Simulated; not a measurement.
# MoC (triplet): SPW92, PBE, r2SCAN, B97M-V, PBE0, B3LYP, wB97M-V over vertical spin and charge gaps, def2-SVP

How well do these functionals follow the top wave-function level for MoC (triplet) over vertical spin and charge gaps?

The runs use an electronic-structure code, Gaussian basis; def2-SVP, all electrons in the functionals.

Plan: SPW92, PBE, r2SCAN, B97M-V, PBE0, B3LYP, wB97M-V, at charge 0, triplet; charge 0, singlet; charge 0, quintet; charge 1, doublet; charge 1, quartet (not every functional at every point).

17 further runs of the same task are left out: 4 for a known fault of the program, 6 that didn't finish, 7 set aside as unsound or not needed.

**1. What is computed**

The geometry is a PBE0/def2-TZVP stationary point (not a proven minimum). No spin-orbit coupling is included. Elements past krypton take def2 core potentials.

2 atoms, charge 0, spin multiplicity 3.

Atoms are counted from 1 here; the program's logs count them from 0.

Bond lengths: Mo1–C2 1.654 Å.

No dispersion term is added; B97M-V, wB97M-V hold VV10 nonlocal correlation. B3LYP takes the VWN-RPA correlation.

The geometry shown and the zero of energy belong to the point charge 0, triplet. The yardstick, UCCSD(T), and other wave-function levels (R restricted, U unrestricted, valence and pair active spaces) come from earlier runs.

**2. SPW92, charge 0, triplet**

Contents of in.yaml:

```yaml
crystal:
  periodic: [false, false, false]
  atoms:
    - {symbol: Mo, position_ang: [0.000000, 0.000000, 0.000000]}
    - {symbol: C, position_ang: [0.000000, 0.000000, 1.653600]}
basis:
  gaussian: {orbitals: def2-SVP}
magnetization: {spin_polarized: true, initial_magnetization: 2}
hamiltonian: {xc: {name: SPW92}}
```

Command:

```bash
$ dft run in.yaml --threads 1 --pin off --events-out ev --progress --plain --max-ram 2393MiB
```

Output, shortened:

```text
Functional definition: SPW92
  name "SPW92"
  cite "Dirac, Proc. Camb. Phil. Soc. 26, 376 (1930) doi:10.1017/S0305004100016108"
  cite "Slater, Phys. Rev. 81, 385 (1951) doi:10.1103/PhysRev.81.385"
  cite "Perdew & Wang, Phys. Rev. B 45, 13244 (1992) doi:10.1103/PhysRevB.45.13244"
[...]
461 factors; their error is unknown
[...]
mean field -2873.01674709 eV, -105.5814180548 hartree, gradient 3.4e-6 eV, S^2 2.196839; 9 other end points of the search recorded, 0 dependent functions left out
reference -2873.01678617 eV, -105.5814194910 hartree; 11, 9 occupied and 34, 36 virtual orbitals, 461 factors
Total energy: -2873.01678617 eV, -105.5814194910 hartree
```

It took 8 s on 1 thread of Intel Xeon Platinum 8259CL at 2.50GHz, shared host.

From the report: ⟨S²⟩ of the determinant 2.197 (pure triplet: 2.00).

**3. SPW92, charge 0, quintet**

in.yaml, as its differences from that of step 2:

```diff
@@ -7,3 +7,3 @@
   gaussian: {orbitals: def2-SVP}
-magnetization: {spin_polarized: true, initial_magnetization: 2}
+magnetization: {spin_polarized: true, initial_magnetization: 4}
 hamiltonian: {xc: {name: SPW92}}
```

Same command.

Output, shortened:

```text
Functional definition: SPW92
  name "SPW92"
  cite "Dirac, Proc. Camb. Phil. Soc. 26, 376 (1930) doi:10.1017/S0305004100016108"
  cite "Slater, Phys. Rev. 81, 385 (1951) doi:10.1103/PhysRev.81.385"
  cite "Perdew & Wang, Phys. Rev. B 45, 13244 (1992) doi:10.1103/PhysRevB.45.13244"
[...]
461 factors; their error is unknown
[...]
mean field -2872.10773820 eV, -105.5480125943 hartree, gradient 2.2e-5 eV, S^2 6.016187; 4 other end points of the search recorded, 0 dependent functions left out
reference -2872.10777199 eV, -105.5480138361 hartree; 12, 8 occupied and 33, 37 virtual orbitals, 461 factors
Total energy: -2872.10777199 eV, -105.5480138361 hartree
```

Run time: 1.7 s. Hardware: 1 thread of Intel Xeon Platinum 8259CL at 2.50GHz, shared host.

From the report: ⟨S²⟩ of the determinant 6.016 (pure quintet: 6.00).

From charge 0, triplet: +21.0 kcal/mol.

**4. PBE, charge 0, triplet**

Contents of in.yaml:

```yaml
crystal:
  periodic: [false, false, false]
  atoms:
    - {symbol: Mo, position_ang: [0.000000, 0.000000, 0.000000]}
    - {symbol: C, position_ang: [0.000000, 0.000000, 1.653600]}
basis:
  gaussian: {orbitals: def2-SVP}
magnetization: {spin_polarized: true, initial_magnetization: 2}
hamiltonian: {xc: {name: PBE}}
output: {orbitals: {seedname: orbitals}}
```

Same command.

Output, shortened:

```text
Functional definition: PBE
  name "PBE"
  cite "Perdew, Burke & Ernzerhof, Phys. Rev. Lett. 77, 3865 (1996) doi:10.1103/PhysRevLett.77.3865"
  parent pbe
[...]
461 factors; their error is unknown
[...]
mean field -2885.87647444 eV, -106.0540043183 hartree, gradient 9.1e-6 eV, S^2 2.263459; 7 other end points of the search recorded, 0 dependent functions left out
reference -2885.87651601 eV, -106.0540058460 hartree; 11, 9 occupied and 34, 36 virtual orbitals, 461 factors
Total energy: -2885.87651601 eV, -106.0540058460 hartree
```

Wall time 16 s (1 thread of Intel Xeon Platinum 8259CL at 2.50GHz, shared host).

From the report: ⟨S²⟩ of the determinant 2.263 (pure triplet: 2.00).

**5. PBE, charge 0, singlet**

in.yaml, as its differences from that of step 4:

```diff
@@ -7,3 +7,3 @@
   gaussian: {orbitals: def2-SVP}
-magnetization: {spin_polarized: true, initial_magnetization: 2}
+magnetization: {spin_polarized: true, initial_magnetization: 0}
 hamiltonian: {xc: {name: PBE}}
```

Same command.

Output, shortened:

```text
Functional definition: PBE
  name "PBE"
  cite "Perdew, Burke & Ernzerhof, Phys. Rev. Lett. 77, 3865 (1996) doi:10.1103/PhysRevLett.77.3865"
  parent pbe
[...]
461 factors; their error is unknown
[...]
mean field -2885.47564468 eV, -106.0392740962 hartree, gradient 6.1e-6 eV, S^2 1.017884; 15 other end points of the search recorded, 0 dependent functions left out
reference -2885.47568279 eV, -106.0392754967 hartree; 10, 10 occupied and 35, 35 virtual orbitals, 461 factors
Total energy: -2885.47568279 eV, -106.0392754967 hartree
```

Run time: 31 s. Hardware: 1 thread of Intel Xeon Platinum 8259CL at 2.50GHz, shared host.

From the report: ⟨S²⟩ of the determinant 1.018 (pure singlet: 0.00). The determinant is far from a pure spin state, so its energy mixes those of several spin states (harmless only where they are near-degenerate, as at dissociation).

From charge 0, triplet: +9.2 kcal/mol.

**6. PBE, charge 0, quintet**

in.yaml, as its differences from that of step 5:

```diff
@@ -7,3 +7,3 @@
   gaussian: {orbitals: def2-SVP}
-magnetization: {spin_polarized: true, initial_magnetization: 0}
+magnetization: {spin_polarized: true, initial_magnetization: 4}
 hamiltonian: {xc: {name: PBE}}
```

Same command.

Output, shortened:

```text
Functional definition: PBE
  name "PBE"
  cite "Perdew, Burke & Ernzerhof, Phys. Rev. Lett. 77, 3865 (1996) doi:10.1103/PhysRevLett.77.3865"
  parent pbe
[...]
461 factors; their error is unknown
[...]
mean field -2885.08298500 eV, -106.0248441193 hartree, gradient 1.5e-6 eV, S^2 6.026912; 4 other end points of the search recorded, 0 dependent functions left out
reference -2885.08302569 eV, -106.0248456145 hartree; 12, 8 occupied and 33, 37 virtual orbitals, 461 factors
Total energy: -2885.08302569 eV, -106.0248456145 hartree
```

It took 4.9 s on 1 thread of Intel Xeon Platinum 8259CL at 2.50GHz, shared host.

From the report: ⟨S²⟩ of the determinant 6.027 (pure quintet: 6.00).

From charge 0, triplet: +18.3 kcal/mol.

**7. PBE, charge 1, doublet**

in.yaml, as its differences from that of step 6:

```diff
@@ -7,3 +7,4 @@
   gaussian: {orbitals: def2-SVP}
-magnetization: {spin_polarized: true, initial_magnetization: 4}
+total_charge: 1
+magnetization: {spin_polarized: true, initial_magnetization: 1}
 hamiltonian: {xc: {name: PBE}}
```

The command is unchanged.

Output, shortened:

```text
Functional definition: PBE
  name "PBE"
  cite "Perdew, Burke & Ernzerhof, Phys. Rev. Lett. 77, 3865 (1996) doi:10.1103/PhysRevLett.77.3865"
  parent pbe
[...]
461 factors; their error is unknown
[...]
mean field -2877.98555336 eV, -105.7640183175 hartree, gradient 4.6e-6 eV, S^2 0.810114; 18 other end points of the search recorded, 0 dependent functions left out
reference -2877.98559263 eV, -105.7640197603 hartree; 10, 9 occupied and 35, 36 virtual orbitals, 461 factors
Total energy: -2877.98559263 eV, -105.7640197603 hartree
```

It took 17 s on 1 thread of Intel Xeon Platinum 8259CL at 2.50GHz, shared host.

From the report: ⟨S²⟩ of the determinant 0.810 (pure doublet: 0.75).

From charge 0, triplet: +182.0 kcal/mol.

**8. PBE, charge 1, quartet**

in.yaml, as its differences from that of step 7:

```diff
@@ -8,3 +8,3 @@
 total_charge: 1
-magnetization: {spin_polarized: true, initial_magnetization: 1}
+magnetization: {spin_polarized: true, initial_magnetization: 3}
 hamiltonian: {xc: {name: PBE}}
```

Same command.

Output, shortened:

```text
Functional definition: PBE
  name "PBE"
  cite "Perdew, Burke & Ernzerhof, Phys. Rev. Lett. 77, 3865 (1996) doi:10.1103/PhysRevLett.77.3865"
  parent pbe
[...]
461 factors; their error is unknown
[...]
mean field -2877.61594759 eV, -105.7504355559 hartree, gradient 3.3e-6 eV, S^2 3.768043; 6 other end points of the search recorded, 0 dependent functions left out
reference -2877.61597953 eV, -105.7504367297 hartree; 11, 8 occupied and 34, 37 virtual orbitals, 461 factors
Total energy: -2877.61597953 eV, -105.7504367297 hartree
```

It took 7.5 s on 1 thread of Intel Xeon Platinum 8259CL at 2.50GHz, shared host.

From the report: ⟨S²⟩ of the determinant 3.768 (pure quartet: 3.75).

From charge 0, triplet: +190.5 kcal/mol.

**9. r2SCAN, charge 0, triplet**

Contents of in.yaml:

```yaml
crystal:
  periodic: [false, false, false]
  atoms:
    - {symbol: Mo, position_ang: [0.000000, 0.000000, 0.000000]}
    - {symbol: C, position_ang: [0.000000, 0.000000, 1.653600]}
basis:
  gaussian: {orbitals: def2-SVP}
magnetization: {spin_polarized: true, initial_magnetization: 2}
hamiltonian: {xc: {name: r2SCAN}}
```

The command is unchanged.

Output, shortened:

```text
Functional definition: r2SCAN
  name "r2SCAN"
  cite "Furness, Kaplan, Ning, Perdew & Sun, J. Phys. Chem. Lett. 11, 8208 (2020) doi:10.1021/acs.jpclett.0c02405"
  cite "Furness, Kaplan, Ning, Perdew & Sun, J. Phys. Chem. Lett. 11, 9248 (2020) doi:10.1021/acs.jpclett.0c03077"
  parent r2scan
[...]
461 factors; their error is unknown
[...]
mean field -2886.61665531 eV, -106.0812054636 hartree, gradient 3.7e-6 eV, S^2 2.481690; 8 other end points of the search recorded, 0 dependent functions left out
reference -2886.61668171 eV, -106.0812064336 hartree; 11, 9 occupied and 34, 36 virtual orbitals, 461 factors
Total energy: -2886.61668171 eV, -106.0812064336 hartree
```

Wall time 23 s (1 thread of Intel Xeon Platinum 8259CL at 2.50GHz, shared host).

From the report: ⟨S²⟩ of the determinant 2.482 (pure triplet: 2.00).

**10. r2SCAN, charge 0, singlet**

in.yaml, as its differences from that of step 9:

```diff
@@ -7,3 +7,4 @@
   gaussian: {orbitals: def2-SVP}
-magnetization: {spin_polarized: true, initial_magnetization: 2}
+magnetization: {spin_polarized: true, initial_magnetization: 0}
 hamiltonian: {xc: {name: r2SCAN}}
+output: {forces: true}
```

The command is unchanged.

Output, shortened:

```text
Functional definition: r2SCAN
  name "r2SCAN"
  cite "Furness, Kaplan, Ning, Perdew & Sun, J. Phys. Chem. Lett. 11, 8208 (2020) doi:10.1021/acs.jpclett.0c02405"
  cite "Furness, Kaplan, Ning, Perdew & Sun, J. Phys. Chem. Lett. 11, 9248 (2020) doi:10.1021/acs.jpclett.0c03077"
  parent r2scan
[...]
461 factors; their error is unknown
[...]
mean field -2886.18920820 eV, -106.0654970722 hartree, gradient 2.7e-6 eV, S^2 1.040305; 15 other end points of the search recorded, 0 dependent functions left out
[...]
reference -2886.18923189 eV, -106.0654979426 hartree; 10, 10 occupied and 35, 35 virtual orbitals, 461 factors
Total energy: -2886.18923189 eV, -106.0654979426 hartree
Atom 0 at     0.000000     0.000000     0.000000 Å, force    -0.000000     0.000000    -0.138380 eV/Å
Atom 1 at     0.000000     0.000000     1.653600 Å, force     0.000000    -0.000000     0.138380 eV/Å
Dipole moment:     0.000000     0.000000    -1.088281 e Å
```

It took 44 s on 1 thread of Intel Xeon Platinum 8259CL at 2.50GHz, shared host.

From the report: ⟨S²⟩ of the determinant 1.040 (pure singlet: 0.00). The determinant is far from a pure spin state, so its energy mixes those of several spin states (harmless only where they are near-degenerate, as at dissociation).

From charge 0, triplet: +9.9 kcal/mol.

**11. r2SCAN, charge 0, quintet**

in.yaml, as its differences from that of step 10:

```diff
@@ -7,3 +7,3 @@
   gaussian: {orbitals: def2-SVP}
-magnetization: {spin_polarized: true, initial_magnetization: 0}
+magnetization: {spin_polarized: true, initial_magnetization: 4}
 hamiltonian: {xc: {name: r2SCAN}}
```

Launched as before.

Output, shortened:

```text
Functional definition: r2SCAN
  name "r2SCAN"
  cite "Furness, Kaplan, Ning, Perdew & Sun, J. Phys. Chem. Lett. 11, 8208 (2020) doi:10.1021/acs.jpclett.0c02405"
  cite "Furness, Kaplan, Ning, Perdew & Sun, J. Phys. Chem. Lett. 11, 9248 (2020) doi:10.1021/acs.jpclett.0c03077"
  parent r2scan
[...]
461 factors; their error is unknown
[...]
mean field -2886.06827667 eV, -106.0610529202 hartree, gradient 3.1e-5 eV, S^2 6.062741; 4 other end points of the search recorded, 0 dependent functions left out
[...]
reference -2886.06829624 eV, -106.0610536393 hartree; 12, 8 occupied and 33, 37 virtual orbitals, 461 factors
Total energy: -2886.06829624 eV, -106.0610536393 hartree
Atom 0 at     0.000000     0.000000     0.000000 Å, force    -0.000000    -0.000000    -3.532844 eV/Å
Atom 1 at     0.000000     0.000000     1.653600 Å, force     0.000000     0.000000     3.532844 eV/Å
Dipole moment:     0.000000     0.000000    -0.487732 e Å
```

Run time: 7 s. Hardware: 1 thread of Intel Xeon Platinum 8259CL at 2.50GHz, shared host.

From the report: ⟨S²⟩ of the determinant 6.063 (pure quintet: 6.00).

From charge 0, triplet: +12.6 kcal/mol.

**12. r2SCAN, charge 1, doublet**

in.yaml, as its differences from that of step 11:

```diff
@@ -7,4 +7,4 @@
   gaussian: {orbitals: def2-SVP}
-magnetization: {spin_polarized: true, initial_magnetization: 4}
+total_charge: 1
+magnetization: {spin_polarized: true, initial_magnetization: 1}
 hamiltonian: {xc: {name: r2SCAN}}
-output: {forces: true}
```

The command is unchanged.

Output, shortened:

```text
Functional definition: r2SCAN
  name "r2SCAN"
  cite "Furness, Kaplan, Ning, Perdew & Sun, J. Phys. Chem. Lett. 11, 8208 (2020) doi:10.1021/acs.jpclett.0c02405"
  cite "Furness, Kaplan, Ning, Perdew & Sun, J. Phys. Chem. Lett. 11, 9248 (2020) doi:10.1021/acs.jpclett.0c03077"
  parent r2scan
[...]
461 factors; their error is unknown
[...]
mean field -2878.68649205 eV, -105.7897773390 hartree, gradient 1.9e-6 eV, S^2 0.904373; 16 other end points of the search recorded, 0 dependent functions left out
reference -2878.68650495 eV, -105.7897778130 hartree; 10, 9 occupied and 35, 36 virtual orbitals, 461 factors
Total energy: -2878.68650495 eV, -105.7897778130 hartree
```

Wall time 55 s (1 thread of Intel Xeon Platinum 8259CL at 2.50GHz, shared host).

From the report: ⟨S²⟩ of the determinant 0.904 (pure doublet: 0.75).

From charge 0, triplet: +182.9 kcal/mol.

**13. r2SCAN, charge 1, quartet**

in.yaml, as its differences from that of step 12:

```diff
@@ -8,3 +8,4 @@
 total_charge: 1
-magnetization: {spin_polarized: true, initial_magnetization: 1}
+magnetization: {spin_polarized: true, initial_magnetization: 3}
 hamiltonian: {xc: {name: r2SCAN}}
+output: {forces: true}
```

The command is unchanged.

Output, shortened:

```text
Functional definition: r2SCAN
  name "r2SCAN"
  cite "Furness, Kaplan, Ning, Perdew & Sun, J. Phys. Chem. Lett. 11, 8208 (2020) doi:10.1021/acs.jpclett.0c02405"
  cite "Furness, Kaplan, Ning, Perdew & Sun, J. Phys. Chem. Lett. 11, 9248 (2020) doi:10.1021/acs.jpclett.0c03077"
  parent r2scan
[...]
461 factors; their error is unknown
[...]
mean field -2878.50358156 eV, -105.7830555024 hartree, gradient 7.1e-6 eV, S^2 3.795077; 4 other end points of the search recorded, 0 dependent functions left out
[...]
reference -2878.50359067 eV, -105.7830558372 hartree; 11, 8 occupied and 34, 37 virtual orbitals, 461 factors
Total energy: -2878.50359067 eV, -105.7830558372 hartree
Atom 0 at     0.000000     0.000000     0.000000 Å, force    -0.000000    -0.000000    -1.862774 eV/Å
Atom 1 at     0.000000     0.000000     1.653600 Å, force     0.000000     0.000000     1.862774 eV/Å
Dipole moment:     0.000000     0.000000    -0.611758 e Å
```

Run time: 8.5 s. Hardware: 1 thread of Intel Xeon Platinum 8259CL at 2.50GHz, shared host.

From the report: ⟨S²⟩ of the determinant 3.795 (pure quartet: 3.75).

From charge 0, triplet: +187.1 kcal/mol.

(Part 1 of 3 ends here.)
